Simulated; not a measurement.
# ZnSn3N2: from a guess to a relaxed structure, part 3 of 4

The task: take a trial cell of ZnSn3N2 to zero force and stress.

DFT PBE, scalar-relativistic, plane waves, PAW.

### Step 5. Relaxation on the finer mesh

The end of the coarse run is made exact in the group found at a tolerance of 0.06 Å and reduced to its primitive cell.

input.yaml

```yaml
crystal:
  lattice:
    - [5.5681103408, 0.0, 0.0]
    - [-2.7840551704, 4.8221250062, 0.0]
    - [0.0, 0.0, 5.8548874818]
  atoms:
    - { symbol: Zn, position: [0.0, 0.0, 0.0] }
    - { symbol: Sn, position: [0.0, 0.0, 0.5] }
    - { symbol: Sn, position: [0.3333333333, 0.6666666667, 0.0] }
    - { symbol: Sn, position: [0.3333333333, 0.6666666667, 0.5] }
    - { symbol: "N", position: [0.6666666667, 0.3333333333, 0.0949666262] }
    - { symbol: "N", position: [0.6666666667, 0.3333333333, 0.9050333738] }
basis:
  ecutwfc: 420
kpoints:
  mp_grid: { grid: [12, 12, 6] }
hamiltonian:
  xc: pbe
scf:
  occupations: { method: gaussian, width: 0.1 }
output:
  forces: true
  stress: true
  eigenvalues: true
relax:
  adjacent_minimum: "off"
  f_tol: 0.01
  max_steps: 80
  cell: { stress_tol: 0.05 }
```

Run with:

```
> dft run input.yaml --threads 1 --pin off --max-ram 2560MiB --backend cpu --events-out ev --progress --plain --runs-dir out
```

The log of the run:

```text
Warning: RAYON_NUM_THREADS=1 ignored (pool sized by the plan → 1); use --threads N
Engine: dft, x86_64-unknown-linux-gnu
Pseudopotentials: kind: paw
Pseudopotential: Zn, paw, valence charge 12, recommended cutoff 420 eV (normal), Zn.paw
Pseudopotential: Sn, paw, valence charge 14, recommended cutoff 420 eV (normal), Sn.paw
Pseudopotential: N, paw, valence charge 5, recommended cutoff 420 eV (normal), N.paw
Functional definition: PBE
  parameter kappa = 0.804
  parameter beta = 0.06672455060314922
  exchange = pbe_x(kappa = kappa, mu = beta*pi^2/3)
  correlation = pbe_c(beta = beta)
Crystal: 6 atoms, lattice volume = 157.204 Å³
Basis set: ecut = 420 eV, 3103 PW (Γ), exchange–correlation on 80×80×80 points (8 copies of the dense FFT grid, shifted against one another)
Bands: 39, of which v1, the nominal top of the filled ones, is band 32 counted from 1 (31 counted from 0)
Symmetry: 12 space group operations
Space group: P-6m2 (ITA 187), of the structure as read, at distance tolerance 5.4e-5 Å
k-points: 76 of 864 (time reversal used)
Non-local potential: Zn, projectors of the file, l = 0: 2, l = 1: 2, l = 2: 3, l = 3: 1
Non-local potential: Sn, projectors of the file, l = 0: 2, l = 1: 2, l = 2: 2, l = 3: 2
Non-local potential: N, projectors of the file, l = 0: 2, l = 1: 2, l = 2: 1
PAW form: soft (Blöchl's): semilocal exchange-correlation on the pseudo side does not see the compensation charge
PAW one-centre angular grid: Zn, 590 points (default); XC on 64 Gauss nodes
PAW one-centre angular grid: Sn, 590 points (default); XC on 64 Gauss nodes
PAW one-centre angular grid: N, 110 points (default); XC on 64 Gauss nodes
Initial density: superposition of atomic densities (neutral atoms: chi_scale 0, normalization atom), corrected by the library's trained network
Initial wavefunctions: pseudopotential atomic-orbital guess
Functional: x = pbe(κ = 0.804, μ = 0.2195149727645171), c = pbe(β = 0.06672455060314922)
SCF iter   1: F=—  HF=-22157.200054 eV  |F-HF|=—  |Δ(HF+E_count)|=         —  Δρ=5.83e-3  dr2=1.11e-1  ethr=1.77e-3  ⟨swp⟩=7.2  Hψ=14172  notcnv=0
preconditioner: auto → LDOS  [metal: Δε(μ)=0.002 eV  Ē_g=15.798 eV  σ=0.100 eV  W_gap=0.01  n_scr=28 (ndim 8)  ℏωp=23.7 eV  f_vac=0.049  D(μ)=4.52/eV (n_scr^D=28)  β→1.0]
SCF iter   2: F=—  HF=-22157.172867 eV  |F-HF|=—  |Δ(HF+E_count)|=   2.72e-2  Δρ=1.67e-3  dr2=9.53e-3  ethr=1.73e-4  ⟨swp⟩=2.0  Hψ=5164  notcnv=0  defer=57
SCF iter   3: F=—  HF=-22157.172594 eV  |F-HF|=—  |Δ(HF+E_count)|=   2.73e-4  Δρ=1.85e-3  dr2=3.64e-3  ethr=1.49e-5  ⟨swp⟩=2.0  Hψ=3847  notcnv=0  defer=57
SCF iter   4: F=—  HF=-22157.171483 eV  |F-HF|=—  |Δ(HF+E_count)|=   1.11e-3  Δρ=1.04e-3  dr2=1.20e-3  ethr=5.69e-6  ⟨swp⟩=2.0  Hψ=4557  notcnv=0  defer=95
SCF iter   5: F=—  HF=-22157.171033 eV  |F-HF|=—  |Δ(HF+E_count)|=   4.50e-4  Δρ=3.00e-4  dr2=1.45e-4  ethr=1.88e-6  ⟨swp⟩=2.0  Hψ=3549  notcnv=0  defer=96
SCF iter   6: F=—  HF=-22157.171007 eV  |F-HF|=—  |Δ(HF+E_count)|=   2.70e-5  Δρ=6.95e-5  dr2=8.80e-6  ethr=2.27e-7  ⟨swp⟩=2.0  Hψ=3759  notcnv=0  defer=96
SCF iter   7: F=—  HF=-22157.170953 eV  |F-HF|=—  |Δ(HF+E_count)|=   5.33e-5  Δρ=1.17e-5  dr2=2.95e-7  ethr=1.37e-8  ⟨swp⟩=2.0  Hψ=5201  notcnv=0  defer=96
SCF iter   8: F=-22157.170953 eV  HF=-22157.170953 eV  |F-HF|=1.92e-8  |Δ(HF+E_count)|=   9.54e-8  Δρ=3.44e-6  dr2=3.13e-8  ethr=1.56e-10  ⟨swp⟩=10.9  Hψ=13745  notcnv=0
SCF 1 converged in 8 iterations: F = -22157.170953 eV  dr2 = 3.13e-8
relax step   1: F+E_penalty+E_count = -22157.17095324 eV  Δ(F+E_penalty+E_count) = +0.000e0 eV  max|allowed force component| = 3.806e-2 eV/Å  Δτ_max = 0.0000 Å  P = -0.198 GPa  Ω = 157.204 Å³  (8 SCF iters, dr2 threshold 1.00e-7 eV, accepted)
Crystal: 6 atoms, lattice volume = 156.295 Å³
Basis set: ecut = 420 eV, 3079 PW (Γ), exchange–correlation on 80×80×80 points (8 copies of the dense FFT grid, shifted against one another)
Initial density: handed on by an earlier stage of this run
Initial wavefunctions: those handed on with the density
iter 1 solved again at ethr=1.14e-6 eV; its pass at ethr=3.10e-3 eV (dr2=7.31e-4 eV) is discarded
SCF iter   1: F=—  HF=-22157.176240 eV  |F-HF|=—  |Δ(HF+E_count)|=         —  Δρ=9.42e-4  dr2=7.23e-4  ethr=1.14e-6  ⟨swp⟩=2.3  Hψ=16676  notcnv=0
preconditioner: auto → LDOS  [metal: Δε(μ)=0.007 eV  Ē_g=15.734 eV  σ=0.100 eV  W_gap=0.04  n_scr=28 (ndim 8)  ℏωp=23.8 eV  f_vac=0.044  D(μ)=4.00/eV (n_scr^D=20)  β→1.0]
SCF iter   2: F=—  HF=-22157.176112 eV  |F-HF|=—  |Δ(HF+E_count)|=   1.28e-4  Δρ=2.54e-4  dr2=7.96e-5  ethr=1.13e-6  ⟨swp⟩=2.1  Hψ=5282  notcnv=0
SCF iter   3: F=—  HF=-22157.176101 eV  |F-HF|=—  |Δ(HF+E_count)|=   1.14e-5  Δρ=3.17e-4  dr2=9.22e-5  ethr=1.24e-7  ⟨swp⟩=2.0  Hψ=5289  notcnv=0
SCF iter   4: F=—  HF=-22157.176055 eV  |F-HF|=—  |Δ(HF+E_count)|=   4.58e-5  Δρ=8.89e-5  dr2=8.81e-6  ethr=1.24e-7  ⟨swp⟩=2.0  Hψ=3928  notcnv=0
SCF iter   5: F=-22157.176051 eV  HF=-22157.176051 eV  |F-HF|=4.20e-7  |Δ(HF+E_count)|=   3.66e-6  Δρ=1.44e-5  dr2=4.44e-7  ethr=9.37e-10  ⟨swp⟩=5.0  Hψ=14224  notcnv=0
SCF 2 converged in 5 iterations: F = -22157.176051 eV  dr2 = 4.44e-7
relax step   2: F+E_penalty+E_count = -22157.17605075 eV  Δ(F+E_penalty+E_count) = -5.098e-3 eV  max|allowed force component| = 1.163e-2 eV/Å  Δτ_max = 0.0042 Å  P = -0.017 GPa  Ω = 156.295 Å³  energy of the carried Pulay correction = +7.540e-4 eV  (5 SCF iters, dr2 threshold 6.00e-7 eV, accepted)
Crystal: 6 atoms, lattice volume = 156.462 Å³
Basis set: ecut = 420 eV, 3055 PW (Γ), exchange–correlation on 80×80×80 points (8 copies of the dense FFT grid, shifted against one another)
iter 1 solved again at ethr=7.48e-6 eV; its pass at ethr=3.10e-3 eV (dr2=4.79e-3 eV) is discarded
SCF iter   1: F=—  HF=-22157.187960 eV  |F-HF|=—  |Δ(HF+E_count)|=         —  Δρ=2.94e-3  dr2=4.84e-3  ethr=7.48e-6  ⟨swp⟩=1.4  Hψ=16921  notcnv=0
preconditioner: auto → LDOS  [metal: Δε(μ)=0.006 eV  Ē_g=15.747 eV  σ=0.100 eV  W_gap=0.03  n_scr=28 (ndim 8)  ℏωp=23.7 eV  f_vac=0.045  D(μ)=3.52/eV (n_scr^D=20)  β→1.0]
SCF iter   2: F=—  HF=-22157.187450 eV  |F-HF|=—  |Δ(HF+E_count)|=   5.09e-4  Δρ=8.62e-4  dr2=6.28e-4  ethr=7.48e-6  ⟨swp⟩=2.0  Hψ=5268  notcnv=0
SCF iter   3: F=—  HF=-22157.187549 eV  |F-HF|=—  |Δ(HF+E_count)|=   9.83e-5  Δρ=7.59e-4  dr2=5.50e-4  ethr=9.81e-7  ⟨swp⟩=3.0  Hψ=5683  notcnv=0
SCF iter   4: F=—  HF=-22157.187292 eV  |F-HF|=—  |Δ(HF+E_count)|=   2.57e-4  Δρ=2.17e-4  dr2=4.96e-5  ethr=8.60e-7  ⟨swp⟩=2.0  Hψ=3701  notcnv=0
SCF iter   5: F=—  HF=-22157.187268 eV  |F-HF|=—  |Δ(HF+E_count)|=   2.35e-5  Δρ=7.75e-5  dr2=7.42e-6  ethr=7.74e-8  ⟨swp⟩=2.0  Hψ=5089  notcnv=0
SCF iter   6: F=-22157.187266 eV  HF=-22157.187266 eV  |F-HF|=4.58e-7  |Δ(HF+E_count)|=   2.11e-6  Δρ=1.88e-5  dr2=4.64e-7  ethr=7.65e-10  ⟨swp⟩=6.5  Hψ=15997  notcnv=0
SCF 3 converged in 6 iterations: F = -22157.187266 eV  dr2 = 4.64e-7
relax step   3: F+E_penalty+E_count = -22157.18726583 eV  Δ(F+E_penalty+E_count) = -1.122e-2 eV  max|allowed force component| = 9.456e-2 eV/Å  Δτ_max = 0.0127 Å  P = +0.228 GPa  Ω = 156.462 Å³  energy of the carried Pulay correction = +6.154e-4 eV  (6 SCF iters, dr2 threshold 4.89e-7 eV, accepted)
[... from here on, the SCF cycles and remarks between the steps are left out ...]
relax step   4: F+E_penalty+E_count = -22157.06092490 eV  Δ(F+E_penalty+E_count) = +1.263e-1 eV  max|allowed force component| = 5.155e-1 eV/Å  Δτ_max = 0.0266 Å  P = +1.566 GPa  Ω = 159.891 Å³  energy of the carried Pulay correction = -2.203e-3 eV  (7 SCF iters, dr2 threshold 5.59e-7 eV, rejected (line search))
relax step   5: F+E_penalty+E_count = -22157.18994235 eV  Δ(F+E_penalty+E_count) = -2.677e-3 eV  max|allowed force component| = 1.389e-1 eV/Å  Δτ_max = 0.0011 Å  P = -0.007 GPa  Ω = 158.287 Å³  energy of the carried Pulay correction = -8.922e-4 eV  (10 SCF iters, accepted)
relax step   6: F+E_penalty+E_count = -22157.18968183 eV  Δ(F+E_penalty+E_count) = +2.605e-4 eV  max|allowed force component| = 6.860e-2 eV/Å  Δτ_max = 0.0023 Å  P = -0.084 GPa  Ω = 160.453 Å³  energy of the carried Pulay correction = -2.659e-3 eV  (5 SCF iters, dr2 threshold 6.00e-7 eV, accepted)
relax step   7: F+E_penalty+E_count = -22157.19081885 eV  Δ(F+E_penalty+E_count) = -1.137e-3 eV  max|allowed force component| = 6.567e-2 eV/Å  Δτ_max = 0.0001 Å  P = -0.066 GPa  Ω = 159.627 Å³  energy of the carried Pulay correction = -1.988e-3 eV  (5 SCF iters, dr2 threshold 2.94e-7 eV, accepted)
relax step   8: F+E_penalty+E_count = -22157.19098955 eV  Δ(F+E_penalty+E_count) = -1.707e-4 eV  max|allowed force component| = 3.510e-3 eV/Å  Δτ_max = 0.0001 Å  P = -0.006 GPa  Ω = 159.482 Å³  energy of the carried Pulay correction = -1.870e-3 eV  (4 SCF iters, dr2 threshold 2.70e-7 eV, accepted)
relax step   9: F+E_penalty+E_count = -22157.19620844 eV  Δ(F+E_penalty+E_count) = -5.219e-3 eV  max|allowed force component| = 5.627e-3 eV/Å  Δτ_max = 0.0000 Å  P = +0.029 GPa  Ω = 159.482 Å³  stress off target by 7.38e-2 GPa  SCF on the basis re-selected at this cell (its energy is not comparable with the rows above)  (7 SCF iters)
relax step  10: F+E_penalty+E_count = -22157.19600872 eV  Δ(F+E_penalty+E_count) = +1.997e-4 eV  max|allowed force component| = 1.334e-4 eV/Å  Δτ_max = 0.0005 Å  P = +0.007 GPa  Ω = 159.897 Å³  energy of the carried Pulay correction = -3.833e-4 eV  (6 SCF iters, dr2 threshold 1.36e-8 eV, accepted)
iter 1 solved again at ethr=1.83e-7 eV; its pass at ethr=3.10e-3 eV (dr2=1.17e-4 eV) is discarded
SCF iter   1: F=—  HF=-22157.196170 eV  |F-HF|=—  |Δ(HF+E_count)|=         —  Δρ=5.85e-5  dr2=1.34e-7  ethr=1.83e-7  ⟨swp⟩=3.5  Hψ=21440  notcnv=0
preconditioner: auto → LDOS  [metal: Δε(μ)=0.009 eV  Ē_g=15.404 eV  σ=0.100 eV  W_gap=0.05  n_scr=28 (ndim 8)  ℏωp=23.1 eV  f_vac=0.047  D(μ)=2.60/eV (n_scr^D=20)  β→1.0]
SCF iter   2: F=—  HF=-22157.196377 eV  |F-HF|=—  |Δ(HF+E_count)|=   2.07e-4  Δρ=2.87e-6  dr2=9.08e-9  ethr=2.09e-10  ⟨swp⟩=3.0  Hψ=6344  notcnv=0
SCF iter   3: F=—  HF=-22157.196377 eV  |F-HF|=—  |Δ(HF+E_count)|=   9.17e-9  Δρ=3.89e-6  dr2=1.41e-8  ethr=1.42e-11  ⟨swp⟩=2.2  Hψ=5431  notcnv=0
SCF iter   4: F=—  HF=-22157.196377 eV  |F-HF|=—  |Δ(HF+E_count)|=   4.71e-9  Δρ=7.67e-7  dr2=6.51e-10  ethr=1.42e-11  ⟨swp⟩=2.0  Hψ=3988  notcnv=0
SCF iter   5: F=-22157.196377 eV  HF=-22157.196377 eV  |F-HF|=7.28e-12  |Δ(HF+E_count)|=  9.09e-11  Δρ=1.20e-7  dr2=2.23e-11  ethr=1.00e-12  ⟨swp⟩=4.5  Hψ=13329  notcnv=0
SCF 11 converged in 5 iterations: F = -22157.196377 eV  dr2 = 2.23e-11
relax step  11: F+E_penalty+E_count = -22157.19637728 eV  Δ(F+E_penalty+E_count) = -3.686e-4 eV  max|allowed force component| = 1.848e-4 eV/Å  Δτ_max = 0.0000 Å  P = +0.008 GPa  Ω = 159.897 Å³  stress off target by 1.21e-2 GPa  SCF on the basis re-selected at this cell (its energy is not comparable with the rows above)  (5 SCF iters)
basis re-selected at this cell: Δ(F+E_penalty+E_count) = -3.686e-4 eV, ΔP = +0.000 GPa vs the last step (what re-selecting the basis moved, of the pressure what is left beyond the Pulay correction that the steps carried, after the strain that the cell walked since its last selection, with what the two solves' SCF thresholds leave and, on support functions, any second-order correction that the steps lacked; it is no measure of the basis error at this ecutwfc). This SCF's stress stands 1.21e-2 GPa from its target on what of the cell is left free (relax.cell.stress_tol is 5.00e-2 GPa) and its largest allowed force component is 1.85e-4 eV/Å (relax.f_tol is 1.00e-2 eV/Å): within both
SCF converged after 5 iterations
Free energy (F): -22157.196377 eV
Harris-Foulkes:  -22157.196377 eV  (|F-HF|=7.28e-12)
Internal energy: -22157.183395 eV  (E = F + TS)
E sigma→0 (E₀):  -22157.189886 eV
Entropy (-TS):   -0.012982 eV (-2.164 meV/atom)
Fermi energy:    6.263417 eV
--- Per-component energies (eV) ---
  E_band       = -482.010589
  E_kinetic    = 937.586020
  E_local      = -5945.544039  (includes V_loc(G=0)·N_el)
  E_nonlocal   = 610.388835
  E_hartree    = 2945.601098
  E_xc         = -1397.647071
  E_vxc        = -481.976803  (∫ρ·V_xc dr)
  E_paw        = -14486.642930  (= ΣΔE_a)
  E_vpaw       = -1493.666483  (= ΣTr[D̂ρ^β])
  E_aug_tail   = -0.000196  (compensation charges beyond the density's cutoff)
  E_ewald      = -4820.925112
  E_smearing   = -0.012982  (= −TS)
  E_closure    = 0.000000  (closes the sum)
  Σ components = -22157.196377   (vs F -22157.196377, Δ=0.00e0)
--- Forces (eV/Å), atoms counted from 1 ---
  atom   1  Zn    -0.00000000     0.00000000    -0.00000000
  atom   2  Sn     0.00000000    -0.00000000     0.00000000
  atom   3  Sn    -0.00000000     0.00000000     0.00000000
  atom   4  Sn    -0.00000000     0.00000000     0.00000000
  atom   5  N      0.00000000     0.00000000    -0.00018476
  atom   6  N      0.00000000    -0.00000000     0.00018476
  max |Σ_I F_I| component: 4.34e-17 eV/Å
--- Stress (GPa, compression-positive) ---
        0.012145       0.000000      -0.000000
        0.000000       0.012145      -0.000000
       -0.000000      -0.000000      -0.001749
  P = ⅓ Tr σ = 0.0075 GPa (0.075 kbar)
--- Band table (eV; the first three rows and the last of 76) ---
  k-point 0: bands = ["-17.8720", "-15.7084", "-15.4611", "-15.4611", "-15.4167", "-15.4167", "-15.1569", "-15.1569", "-15.1347", "-15.1269", "-15.1269", "-15.1009", "-15.1009", "-15.0935", "-15.0935", "-14.9883", "-3.3837", "-3.2360", "-1.5924", "-1.5924", "-1.1248", "-0.7188", "-0.7188", "-0.6606", "-0.6606", "0.0825", "0.5345", "1.9593", "2.9213", "4.2528", "4.2528", "5.8768", "6.2629", "7.3985", "7.3985", "7.8694", "7.8694", "8.1306", "8.1306"]
  k-point 1: bands = ["-17.8718", "-15.6665", "-15.4498", "-15.4498", "-15.4165", "-15.4165", "-15.1570", "-15.1570", "-15.1368", "-15.1368", "-15.1365", "-15.1010", "-15.1010", "-15.0957", "-15.0957", "-15.0293", "-3.4602", "-3.0361", "-1.5900", "-1.5900", "-1.1035", "-0.7227", "-0.7227", "-0.6604", "-0.6604", "0.0030", "0.2634", "1.2920", "4.2958", "4.3916", "4.3916", "4.5933", "7.1524", "7.1524", "7.5166", "7.5166", "7.9189", "8.3918", "8.3918"]
  k-point 2: bands = ["-17.8718", "-15.5569", "-15.4241", "-15.4241", "-15.4162", "-15.4162", "-15.1723", "-15.1619", "-15.1619", "-15.1571", "-15.1571", "-15.1049", "-15.1011", "-15.1011", "-15.0979", "-15.0979", "-3.5208", "-2.5987", "-1.5856", "-1.5856", "-1.1961", "-0.7304", "-0.7304", "-0.7267", "-0.6601", "-0.6601", "0.2368", "1.1082", "3.5975", "4.7857", "4.7857", "6.3934", "6.4309", "6.4309", "7.1866", "7.1866", "8.9340", "8.9340", "10.0443"]
  k-point 75: bands = ["-17.8710", "-15.4661", "-15.4157", "-15.4140", "-15.4091", "-15.4091", "-15.2547", "-15.1970", "-15.1793", "-15.1723", "-15.1654", "-15.1164", "-15.1037", "-15.0964", "-15.0909", "-15.0600", "-3.4151", "-2.1492", "-1.6841", "-1.3149", "-0.9096", "-0.8597", "-0.7588", "-0.7305", "-0.7181", "-0.6731", "-0.2926", "-0.0855", "2.1232", "4.3207", "5.4371", "7.1391", "7.2436", "7.9431", "8.1387", "8.4901", "9.2824", "9.9327", "10.0548"]
--- Relaxed structure (9 steps of the walk, 8 accepted, 2 SCFs on fresh bases) ---
  F+E_penalty+E_count = -22157.19637728 eV   max|allowed force component| = 1.848e-4 eV/Å   (the final SCF, on the basis selected at the relaxed cell)
  cell:  # Å, volume = 159.8972 Å³
    - [5.726022191710172, 2.1194447113290572e-33, 0.0]
    - [-2.863011095855086, 4.958880680654458, 0.0]
    - [0.0, 0.0, 5.631243497448273]
  atoms:
    - { symbol: Zn, position: [1.5328467249804593e-33, 2.0280362414049276e-33, -1.2345266250982757e-19] }
    - { symbol: Sn, position: [-6.719130625187161e-34, -2.658191922541688e-33, 0.5] }
    - { symbol: Sn, position: [0.33333333333333326, 0.6666666666666665, -1.2345266250982757e-19] }
    - { symbol: Sn, position: [0.33333333333333326, 0.6666666666666665, 0.5] }
    - { symbol: N, position: [0.6666666666666665, 0.33333333333333326, 0.09851084343850158] }
    - { symbol: N, position: [0.6666666666666665, 0.33333333333333326, 0.9014891565614985] }
```

It took 11 min on 1 thread of Intel Xeon Platinum 8259CL at 2.50GHz (Skylake/Cascade Lake), shared host; peak memory 0.74 GiB.

The steps of the relaxation:

```csv
step,E - E(step 1) (eV/cell),largest force component (eV/Å),pressure (GPa),volume (Å³)
1,0.0000,0.0381,-0.20,157.20
2,-0.0051,0.0116,-0.02,156.30
3,-0.0163,0.0946,0.23,156.46
4,0.1100,0.5155,1.57,159.89
5,-0.0190,0.1389,-0.01,158.29
6,-0.0187,0.0686,-0.08,160.45
7,-0.0199,0.0657,-0.07,159.63
8,-0.0200,0.0035,-0.01,159.48
9,-0.0253,0.0056,0.03,159.48
10,-0.0251,0.0001,0.01,159.90
11,-0.0254,0.0002,0.01,159.90
```

Step 1 is the start. Steps 9, 11 each repeat the geometry before them on a plane-wave basis chosen anew, so the energy can jump there without any move. Step 4 was tried and not accepted.

|  | before | after | change |
| --- | --- | --- | --- |
| a (Å) | 5.568 | 5.726 | +2.8 % |
| b (Å) | 5.568 | 5.726 | +2.8 % |
| c (Å) | 5.855 | 5.631 | -3.8 % |
| volume (Å³/atom) | 26.20 | 26.65 | +1.7 % |
| shortest distance (Å) | 1.112 | 1.109 | -0.2 % |
| space group (0.01 Å) | P-6m2 | P-6m2 | same |

The run keeps the 12 symmetry operations of the start, so it could not have lowered the symmetry.

[end of part 3 of 4]
